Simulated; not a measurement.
# ThCo: moment against volume, part 2 of 3

Aim: scale the cell of ThCo and follow its moments, with and without spin polarisation. Methods of the runs shown: PAW.

DFT PBE; a database cell (COD). The steps go on from the part before.

### Step 9. Volume scaled by 0.98, PAW

File input.yaml:

```yaml
crystal:
  lattice:
    - [1.8574492863, -5.4034888328, 0.0]
    - [1.8574492863, 5.4034888328, 0.0]
    - [0.0, 0.0, 4.1320796957]
  atoms:
    - { symbol: Th, position: [0.864, 0.136, 0.25] }
    - { symbol: Th, position: [0.136, 0.864, 0.75] }
    - { symbol: Co, position: [0.584, 0.416, 0.25], spin: 2.0 }
    - { symbol: Co, position: [0.416, 0.584, 0.75], spin: 2.0 }
magnetization:
  spin_polarized: true
kpoints:
  mp_grid: { grid: [8, 8, 7] }
scf:
  occupations: { method: fermi_dirac, width: 0.05 }
  lower_state_search: "off"
hamiltonian:
  xc: pbe
  pseudopotentials: { kind: paw }
output:
  forces: true
  stress: true
  eigenvalues: true
  populations: true
```

Started as:

```console
dft run input.yaml --threads 2 --pin off --max-ram 6144MiB --backend cpu --events-out ev --progress --plain --runs-dir out
```

Output, cut to the lines that bear on the results:

```text
Th: projections on atomic orbitals take those of the free atom [Xe 4f14 5d10] 5f0 6s2 6p6 6d2 7s2, of charge +0.00 (hamiltonian.pseudopotentials.projection_atoms); the dataset's partial waves leave at most 9.8e-5 of an orbital's norm unspanned inside its sphere
[...]
Pseudopotentials: kind: paw
Pseudopotential: Th, paw, valence charge 12, recommended cutoff 420 eV (normal)
Pseudopotential: Co, paw, valence charge 17, recommended cutoff 420 eV (normal)
Functional definition: PBE
[...]
Crystal: 4 atoms, lattice volume = 82.945 Å³
[...]
WARN: the starting moments were not kept: the SCF closed with an absolute magnetisation of 5.0e-6 μB, where they sum to 4 μB in size (2 sites). That is at most 0.1 of that sum. Measured as dr2_m measures the in/out step, that magnetisation stands 4.0e-12 eV from none, at or under the [...]
  atom   3  Co    -0.00000000    -0.42527661     0.00000000
  atom   4  Co     0.00000000     0.42527661     0.00000000
[...]
--- Stress (GPa, compression-positive) ---
       -0.237631      -0.000000       0.000000
       -0.000000       0.513259      -0.000000
        0.000000      -0.000000      -0.814079
  P = ⅓ Tr σ = -0.1795 GPa (-1.795 kbar)
--- Band table (eV; the first three rows and the last of 168) ---
[...]
--- Löwdin populations: 4 sites ---
  site symbol       q [e]    m [muB]
     0     Th     12.2440     0.0000
     1     Th     12.2440     0.0000
     2     Co     16.6366    -0.0000
     3     Co     16.6366    -0.0000
  spilling = 0.004117 (of n_electrons = 58.000000)
```

It took 44 s on 2 threads of Arm Neoverse V1, shared host; peak memory 0.66 GiB.

In short: total moment 0.00 μB; site moments Th1 0.00, Th2 0.00, Co3 0.00, Co4 0.00 μB; pressure -0.18 GPa; no gap.

### Step 10. Volume scaled by 0.98, no spin polarisation, PAW

Edit input.yaml of step 9 so:

```diff
@@ -8,6 +8,4 @@
     - { symbol: Th, position: [0.136, 0.864, 0.75] }
-    - { symbol: Co, position: [0.584, 0.416, 0.25], spin: 2.0 }
-    - { symbol: Co, position: [0.416, 0.584, 0.75], spin: 2.0 }
-magnetization:
-  spin_polarized: true
+    - { symbol: Co, position: [0.584, 0.416, 0.25] }
+    - { symbol: Co, position: [0.416, 0.584, 0.75] }
 kpoints:
@@ -24,2 +22,5 @@
   eigenvalues: true
-  populations: true
+  write_density: true
+  write_potential: true
+  elf: true
+  volumetric_format: npy
```

Started as:

```console
dft run input.yaml --threads 2 --pin off --max-ram 6144MiB --backend cpu --events-out ev --progress --plain --runs-dir out
```

Output, cut to the lines that bear on the results:

```text
[...]
Pseudopotentials: kind: paw
Pseudopotential: Th, paw, valence charge 12, recommended cutoff 420 eV (normal)
Pseudopotential: Co, paw, valence charge 17, recommended cutoff 420 eV (normal)
Functional definition: PBE
[...]
Crystal: 4 atoms, lattice volume = 82.945 Å³
Basis set: ecut = 420 eV, 1617 PW (Γ), exchange–correlation on 80×80×60 points (8 copies of the dense FFT grid, shifted against one another)
[...]
  atom   1  Th     0.00000000    -0.25159247     0.00000000
  atom   2  Th    -0.00000000     0.25159247     0.00000000
  atom   3  Co    -0.00000000    -0.42535792     0.00000000
  atom   4  Co     0.00000000     0.42535792     0.00000000
[...]
--- Stress (GPa, compression-positive) ---
       -0.237572      -0.000000       0.000000
       -0.000000       0.513418      -0.000000
        0.000000      -0.000000      -0.814150
  P = ⅓ Tr σ = -0.1794 GPa (-1.794 kbar)
--- Band table (eV; the first three rows and the last of 84) ---
[...]
```

Run time: 11 s. Hardware: 2 threads of Arm Neoverse V1, shared host; peak memory 0.51 GiB.

In short: pressure -0.18 GPa; no gap.

The fields are shown in the conventional cell of this run's space group, carried over from its grid by interpolation.

Density in a lattice plane of the grid's cell (edges 10.81 and 4.13 Å, at 0.000 of the third edge), which holds Th and Co.

Values in e/Å³, 6 rows by 12 columns:
```
 0.19  0.15  0.13  0.09  0.13  0.17  0.45 19.22  0.50  0.40  1.30  1.52
 0.19  0.15  0.13  0.09  0.13  0.17  0.45 19.21  0.50  0.40  1.30  1.51
 0.13  0.47  0.65  0.15  0.22  0.39  0.26  0.39  0.22  0.15  0.65  0.47
 0.19  1.51  1.30  0.40  0.50 19.21  0.45  0.17  0.13  0.09  0.13  0.15
 0.19  1.52  1.30  0.40  0.50 19.22  0.45  0.17  0.13  0.09  0.13  0.15
 0.13  0.47  0.65  0.15  0.22  0.37  0.26  0.37  0.22  0.15  0.65  0.47
```
Columns run along the first of these edges and rows up along the second, over one cell in 12 and 6 even steps from the bottom left corner. Atoms in the plane (fractional): Th at (0.14, 0.25), Th at (0.86, 0.75), Co at (0.42, 0.25), Co at (0.58, 0.75).

ELF in the same plane.

Values, 6 rows by 12 columns:
```
0.18 0.26 0.19 0.17 0.23 0.29 0.16 0.82 0.19 0.39 0.43 0.72
0.18 0.26 0.19 0.17 0.23 0.29 0.16 0.82 0.19 0.39 0.42 0.72
0.10 0.43 0.61 0.18 0.48 0.20 0.35 0.20 0.48 0.18 0.61 0.43
0.18 0.72 0.42 0.39 0.19 0.82 0.16 0.29 0.23 0.17 0.19 0.26
0.18 0.72 0.43 0.39 0.19 0.82 0.16 0.29 0.23 0.17 0.19 0.26
0.10 0.43 0.61 0.18 0.48 0.19 0.35 0.19 0.48 0.18 0.61 0.43
```
Columns run along the first of these edges and rows up along the second, over one cell in 12 and 6 even steps from the bottom left corner. Atoms in the plane (fractional): Th at (0.14, 0.25), Th at (0.86, 0.75), Co at (0.42, 0.25), Co at (0.58, 0.75).

Both are smooth fields of the valence electrons: close to the nuclei they are not physical.

Maxima of ELF outside the ion cores: 0.52 beside Co, off the lines to its neighbours, 1.5 Å from Co.

### Step 11. Volume scaled by 0.98, start moments a quarter as large, PAW

Edit input.yaml of step 10 so:

```diff
@@ -8,4 +8,6 @@
     - { symbol: Th, position: [0.136, 0.864, 0.75] }
-    - { symbol: Co, position: [0.584, 0.416, 0.25] }
-    - { symbol: Co, position: [0.416, 0.584, 0.75] }
+    - { symbol: Co, position: [0.584, 0.416, 0.25], spin: 0.5 }
+    - { symbol: Co, position: [0.416, 0.584, 0.75], spin: 0.5 }
+magnetization:
+  spin_polarized: true
 kpoints:
@@ -22,5 +24 @@
   eigenvalues: true
-  write_density: true
-  write_potential: true
-  elf: true
-  volumetric_format: npy
```

Started as:

```console
dft run input.yaml --threads 2 --pin off --max-ram 6144MiB --backend cpu --events-out ev --progress --plain --runs-dir out
```

Output, cut to the lines that bear on the results:

```text
[...]
Pseudopotentials: kind: paw
Pseudopotential: Th, paw, valence charge 12, recommended cutoff 420 eV (normal)
Pseudopotential: Co, paw, valence charge 17, recommended cutoff 420 eV (normal)
Functional definition: PBE
[...]
Crystal: 4 atoms, lattice volume = 82.945 Å³
Basis set: ecut = 420 eV, 1617 PW (Γ), exchange–correlation on 80×80×60 points (8 copies of the dense FFT grid, shifted against one another)
Bands: 36, of which v1, the nominal top of the filled ones, is band 29 counted from 1 (28 counted from 0)
Symmetry: 8 space group operations
[...]
WARN: the starting moments were not kept: the SCF closed with an absolute magnetisation of 3.3e-6 μB, where they sum to 1 μB in size (2 sites). That is at most 0.1 of that sum. Measured as dr2_m measures the in/out step, that magnetisation stands 2.4e-12 eV from none, at or under the [...]
E sigma→0 (E₀):  -36720.929901 eV
Entropy (-TS):   -0.027444 eV (-6.861 meV/atom)
Fermi energy:    16.975279 eV
[...]
--- Forces (eV/Å), atoms counted from 1 ---
  atom   1  Th     0.00000000    -0.25169317     0.00000000
  atom   2  Th    -0.00000000     0.25169317     0.00000000
  atom   3  Co    -0.00000000    -0.42527670     0.00000000
  atom   4  Co     0.00000000     0.42527670     0.00000000
[...]
--- Stress (GPa, compression-positive) ---
       -0.237636      -0.000000       0.000000
       -0.000000       0.513251      -0.000000
        0.000000      -0.000000      -0.814077
  P = ⅓ Tr σ = -0.1795 GPa (-1.795 kbar)
--- Band table (eV; the first three rows and the last of 168) ---
[...]
```

Run time: 39 s. Hardware: 2 threads of Arm Neoverse V1, shared host; peak memory 0.64 GiB.

Read from it: total moment 0.00 μB; site moments Th1 0.00, Th2 0.00, Co3 0.00, Co4 0.00 μB; pressure -0.18 GPa; no gap.

### Step 12. Volume scaled by 1.03, PAW

File input.yaml:

```yaml
crystal:
  lattice:
    - [1.8885160557, -5.4938648892, 0.0]
    - [1.8885160557, 5.4938648892, 0.0]
    - [0.0, 0.0, 4.2011907976]
  atoms:
    - { symbol: Th, position: [0.864, 0.136, 0.25] }
    - { symbol: Th, position: [0.136, 0.864, 0.75] }
    - { symbol: Co, position: [0.584, 0.416, 0.25], spin: 2.0 }
    - { symbol: Co, position: [0.416, 0.584, 0.75], spin: 2.0 }
magnetization:
  spin_polarized: true
kpoints:
  mp_grid: { grid: [8, 8, 7] }
scf:
  occupations: { method: fermi_dirac, width: 0.05 }
  lower_state_search: "off"
hamiltonian:
  xc: pbe
  pseudopotentials: { kind: paw }
output:
  forces: true
  stress: true
  eigenvalues: true
  populations: true
```

Started as:

```console
dft run input.yaml --threads 2 --pin off --max-ram 6144MiB --backend cpu --events-out ev --progress --plain --runs-dir out
```

Output, cut to the lines that bear on the results:

```text
Th: projections on atomic orbitals take those of the free atom [Xe 4f14 5d10] 5f0 6s2 6p6 6d2 7s2, of charge +0.00 (hamiltonian.pseudopotentials.projection_atoms); the dataset's partial waves leave at most 9.8e-5 of an orbital's norm unspanned inside its sphere
[...]
Pseudopotentials: kind: paw
Pseudopotential: Th, paw, valence charge 12, recommended cutoff 420 eV (normal)
Pseudopotential: Co, paw, valence charge 17, recommended cutoff 420 eV (normal)
Functional definition: PBE
[...]
Crystal: 4 atoms, lattice volume = 87.177 Å³
[...]
WARN: the starting moments were not kept: the SCF closed with an absolute magnetisation of 9.5e-6 μB, where they sum to 4 μB in size (2 sites). That is at most 0.1 of that sum. Measured as dr2_m measures the in/out step, that magnetisation stands 2.8e-11 eV from none, at or under the [...]
  atom   3  Co     0.00000000    -0.32474890     0.00000000
  atom   4  Co     0.00000000     0.32474890     0.00000000
[...]
--- Stress (GPa, compression-positive) ---
       -4.988930       0.000000       0.000000
        0.000000      -4.005453       0.000000
        0.000000       0.000000      -5.465302
  P = ⅓ Tr σ = -4.8199 GPa (-48.199 kbar)
--- Band table (eV; the first three rows and the last of 168) ---
[...]
--- Löwdin populations: 4 sites ---
  site symbol       q [e]    m [muB]
     0     Th     12.2096     0.0000
     1     Th     12.2096     0.0000
     2     Co     16.6667    -0.0000
     3     Co     16.6667    -0.0000
  spilling = 0.004268 (of n_electrons = 58.000000)
```

Run time: 46 s. Hardware: 2 threads of Arm Neoverse V1, shared host; peak memory 0.67 GiB.

Read from it: total moment 0.00 μB; site moments Th1 0.00, Th2 0.00, Co3 0.00, Co4 0.00 μB; pressure -4.82 GPa; no gap.

### Step 13. Volume scaled by 1.03, no spin polarisation, PAW

Edit input.yaml of step 12 so:

```diff
@@ -8,6 +8,4 @@
     - { symbol: Th, position: [0.136, 0.864, 0.75] }
-    - { symbol: Co, position: [0.584, 0.416, 0.25], spin: 2.0 }
-    - { symbol: Co, position: [0.416, 0.584, 0.75], spin: 2.0 }
-magnetization:
-  spin_polarized: true
+    - { symbol: Co, position: [0.584, 0.416, 0.25] }
+    - { symbol: Co, position: [0.416, 0.584, 0.75] }
 kpoints:
@@ -24,2 +22,5 @@
   eigenvalues: true
-  populations: true
+  write_density: true
+  write_potential: true
+  elf: true
+  volumetric_format: npy
```

Started as:

```console
dft run input.yaml --threads 2 --pin off --max-ram 6144MiB --backend cpu --events-out ev --progress --plain --runs-dir out
```

Output, cut to the lines that bear on the results:

```text
[...]
Pseudopotentials: kind: paw
Pseudopotential: Th, paw, valence charge 12, recommended cutoff 420 eV (normal)
Pseudopotential: Co, paw, valence charge 17, recommended cutoff 420 eV (normal)
Functional definition: PBE
[...]
Crystal: 4 atoms, lattice volume = 87.177 Å³
Basis set: ecut = 420 eV, 1691 PW (Γ), exchange–correlation on 80×80×60 points (8 copies of the dense FFT grid, shifted against one another)
[...]
  atom   1  Th     0.00000000    -0.32985163     0.00000000
  atom   2  Th     0.00000000     0.32985163     0.00000000
  atom   3  Co     0.00000000    -0.32482473     0.00000000
  atom   4  Co     0.00000000     0.32482473     0.00000000
[...]
--- Stress (GPa, compression-positive) ---
       -4.988876       0.000000       0.000000
        0.000000      -4.005313       0.000000
        0.000000       0.000000      -5.465389
  P = ⅓ Tr σ = -4.8199 GPa (-48.199 kbar)
--- Band table (eV; the first three rows and the last of 84) ---
[...]
```

Run time: 11 s. Hardware: 2 threads of Arm Neoverse V1, shared host; peak memory 0.51 GiB.

In short: pressure -4.82 GPa; no gap.

The fields are shown in the conventional cell of this run's space group, carried over from its grid by interpolation.

Density in a lattice plane of the grid's cell (edges 10.99 and 4.20 Å, at 0.000 of the third edge), which holds Th and Co.

Ten even steps from '0' (0.08 e/Å³) to '9' (48.42 e/Å³):
```
000000000000001000000000
000000000000029200000000
000000000000001000000000
000000000000000000000000
000000000010000000000000
000000000292000000000000
000000000010000000000000
000000000000000000000000
```
Columns run along the first of these edges and rows up along the second, over one cell in 24 and 8 even steps from the bottom left corner. Atoms in the plane (fractional): Th at (0.14, 0.25), Th at (0.86, 0.75), Co at (0.42, 0.25), Co at (0.58, 0.75).

ELF in the same plane.

Ten even steps from ' ' (0.01) to '@' (0.98):
```
..::::........::--------..::++::::----####++%%==
::----::::::........::--..**@@**::--==%%..  ****
..::::........::--------..::++::::----####++%%==
  ..==**++::..====::..::--::..::====..::++**==..
..==%%++####----::::++::..--------::........::::
::****  ..%%==--::**@@**..--::........::::::----
..==%%++####----::::++::..--------::........::::
  ..==**++::..====::..::--::..::====..::++**==..
```
Columns run along the first of these edges and rows up along the second, over one cell in 24 and 8 even steps from the bottom left corner. Atoms in the plane (fractional): Th at (0.14, 0.25), Th at (0.86, 0.75), Co at (0.42, 0.25), Co at (0.58, 0.75).

Both are smooth fields of the valence electrons: close to the nuclei they are not physical.

Maxima of ELF outside the ion cores: 0.53 beside Co, off the lines to its neighbours, 1.6 Å from Co.

### Step 14. Volume scaled by 1.06, PAW

File input.yaml:

```yaml
crystal:
  lattice:
    - [1.9066759779, -5.546693754, 0.0]
    - [1.9066759779, 5.546693754, 0.0]
    - [0.0, 0.0, 4.2415893413]
  atoms:
    - { symbol: Th, position: [0.864, 0.136, 0.25] }
    - { symbol: Th, position: [0.136, 0.864, 0.75] }
    - { symbol: Co, position: [0.584, 0.416, 0.25], spin: 2.0 }
    - { symbol: Co, position: [0.416, 0.584, 0.75], spin: 2.0 }
magnetization:
  spin_polarized: true
kpoints:
  mp_grid: { grid: [8, 8, 7] }
scf:
  occupations: { method: fermi_dirac, width: 0.05 }
  lower_state_search: "off"
hamiltonian:
  xc: pbe
  pseudopotentials: { kind: paw }
output:
  forces: true
  stress: true
  eigenvalues: true
  populations: true
```

Started as:

```console
dft run input.yaml --threads 2 --pin off --max-ram 6144MiB --backend cpu --events-out ev --progress --plain --runs-dir out
```

Output, cut to the lines that bear on the results:

```text
Th: projections on atomic orbitals take those of the free atom [Xe 4f14 5d10] 5f0 6s2 6p6 6d2 7s2, of charge +0.00 (hamiltonian.pseudopotentials.projection_atoms); the dataset's partial waves leave at most 9.8e-5 of an orbital's norm unspanned inside its sphere
[...]
Pseudopotentials: kind: paw
Pseudopotential: Th, paw, valence charge 12, recommended cutoff 420 eV (normal)
Pseudopotential: Co, paw, valence charge 17, recommended cutoff 420 eV (normal)
Functional definition: PBE
[...]
Crystal: 4 atoms, lattice volume = 89.716 Å³
[...]
WARN: the starting moments were not kept: the SCF closed with an absolute magnetisation of 1.8e-5 μB, where they sum to 4 μB in size (2 sites). That is at most 0.1 of that sum. Measured as dr2_m measures the in/out step, that magnetisation stands 1.4e-10 eV from none, at or under the [...]
  atom   3  Co     0.00000000    -0.27292587    -0.00000000
  atom   4  Co    -0.00000000     0.27292587     0.00000000
[...]
--- Stress (GPa, compression-positive) ---
       -7.298610      -0.000000       0.000000
       -0.000000      -6.232418      -0.000000
        0.000000      -0.000000      -7.744992
  P = ⅓ Tr σ = -7.0920 GPa (-70.920 kbar)
--- Band table (eV; the first three rows and the last of 168) ---
[...]
--- Löwdin populations: 4 sites ---
  site symbol       q [e]    m [muB]
     0     Th     12.1896     0.0000
     1     Th     12.1896     0.0000
     2     Co     16.6837    -0.0000
     3     Co     16.6837    -0.0000
  spilling = 0.004371 (of n_electrons = 58.000000)
```

Run time: 49 s. Hardware: 2 threads of Arm Neoverse V1, shared host; peak memory 0.68 GiB.

Result: total moment 0.00 μB; site moments Th1 0.00, Th2 0.00, Co3 0.00, Co4 0.00 μB; pressure -7.09 GPa; no gap.

### Step 15. Volume scaled by 1.06, no spin polarisation, PAW

Edit input.yaml of step 14 so:

```diff
@@ -8,6 +8,4 @@
     - { symbol: Th, position: [0.136, 0.864, 0.75] }
-    - { symbol: Co, position: [0.584, 0.416, 0.25], spin: 2.0 }
-    - { symbol: Co, position: [0.416, 0.584, 0.75], spin: 2.0 }
-magnetization:
-  spin_polarized: true
+    - { symbol: Co, position: [0.584, 0.416, 0.25] }
+    - { symbol: Co, position: [0.416, 0.584, 0.75] }
 kpoints:
@@ -24,2 +22 @@
   eigenvalues: true
-  populations: true
```

Started as:

```console
dft run input.yaml --threads 2 --pin off --max-ram 6144MiB --backend cpu --events-out ev --progress --plain --runs-dir out
```

Output, cut to the lines that bear on the results:

```text
[...]
Pseudopotentials: kind: paw
Pseudopotential: Th, paw, valence charge 12, recommended cutoff 420 eV (normal)
Pseudopotential: Co, paw, valence charge 17, recommended cutoff 420 eV (normal)
Functional definition: PBE
[...]
Crystal: 4 atoms, lattice volume = 89.716 Å³
Basis set: ecut = 420 eV, 1747 PW (Γ), exchange–correlation on 80×80×60 points (8 copies of the dense FFT grid, shifted against one another)
[...]
  atom   1  Th    -0.00000000    -0.36519574     0.00000000
  atom   2  Th     0.00000000     0.36519574    -0.00000000
  atom   3  Co     0.00000000    -0.27299331    -0.00000000
  atom   4  Co    -0.00000000     0.27299331     0.00000000
[...]
--- Stress (GPa, compression-positive) ---
       -7.298581      -0.000000       0.000000
       -0.000000      -6.232312      -0.000000
        0.000000      -0.000000      -7.745090
  P = ⅓ Tr σ = -7.0920 GPa (-70.920 kbar)
--- Band table (eV; the first three rows and the last of 84) ---
[...]
```

Run time: 8.8 s. Hardware: 2 threads of Arm Neoverse V1, shared host; peak memory 0.51 GiB.

Read from it: pressure -7.09 GPa; no gap.

### Step 16. Volume scaled by 1.1, PAW

File input.yaml:

```yaml
crystal:
  lattice:
    - [1.9303638159, -5.6156038281, 0.0]
    - [1.9303638159, 5.6156038281, 0.0]
    - [0.0, 0.0, 4.2942852803]
  atoms:
    - { symbol: Th, position: [0.864, 0.136, 0.25] }
    - { symbol: Th, position: [0.136, 0.864, 0.75] }
    - { symbol: Co, position: [0.584, 0.416, 0.25], spin: 2.0 }
    - { symbol: Co, position: [0.416, 0.584, 0.75], spin: 2.0 }
magnetization:
  spin_polarized: true
kpoints:
  mp_grid: { grid: [8, 8, 7] }
scf:
  occupations: { method: fermi_dirac, width: 0.05 }
  lower_state_search: "off"
hamiltonian:
  xc: pbe
  pseudopotentials: { kind: paw }
output:
  forces: true
  stress: true
  eigenvalues: true
  populations: true
```

Started as:

```console
dft run input.yaml --threads 2 --pin off --max-ram 6144MiB --backend cpu --events-out ev --progress --plain --runs-dir out
```

Output, cut to the lines that bear on the results:

```text
Th: projections on atomic orbitals take those of the free atom [Xe 4f14 5d10] 5f0 6s2 6p6 6d2 7s2, of charge +0.00 (hamiltonian.pseudopotentials.projection_atoms); the dataset's partial waves leave at most 9.8e-5 of an orbital's norm unspanned inside its sphere
[...]
Pseudopotentials: kind: paw
Pseudopotential: Th, paw, valence charge 12, recommended cutoff 420 eV (normal)
Pseudopotential: Co, paw, valence charge 17, recommended cutoff 420 eV (normal)
Functional definition: PBE
[...]
Crystal: 4 atoms, lattice volume = 93.101 Å³
[...]
WARN: the starting moments were not kept: the SCF closed with an absolute magnetisation of 2.9e-5 μB, where they sum to 4 μB in size (2 sites). That is at most 0.1 of that sum. Measured as dr2_m measures the in/out step, that magnetisation stands 3.4e-10 eV from none, at or under the [...]
  atom   3  Co     0.00000000    -0.21392527     0.00000000
  atom   4  Co     0.00000000     0.21392527     0.00000000
[...]
--- Stress (GPa, compression-positive) ---
       -9.869527       0.000000       0.000000
        0.000000      -8.739703       0.000000
        0.000000       0.000000     -10.299180
  P = ⅓ Tr σ = -9.6361 GPa (-96.361 kbar)
--- Band table (eV; the first three rows and the last of 168) ---
[...]
--- Löwdin populations: 4 sites ---
  site symbol       q [e]    m [muB]
     0     Th     12.1636     0.0000
     1     Th     12.1636     0.0000
     2     Co     16.7053    -0.0000
     3     Co     16.7053    -0.0000
  spilling = 0.004520 (of n_electrons = 58.000000)
```

It took 54 s on 2 threads of Arm Neoverse V1, shared host; peak memory 0.7 GiB.

Result: total moment 0.00 μB; site moments Th1 0.00, Th2 0.00, Co3 0.00, Co4 0.00 μB; pressure -9.64 GPa; no gap.

(Part 2 of 3 ends here.)
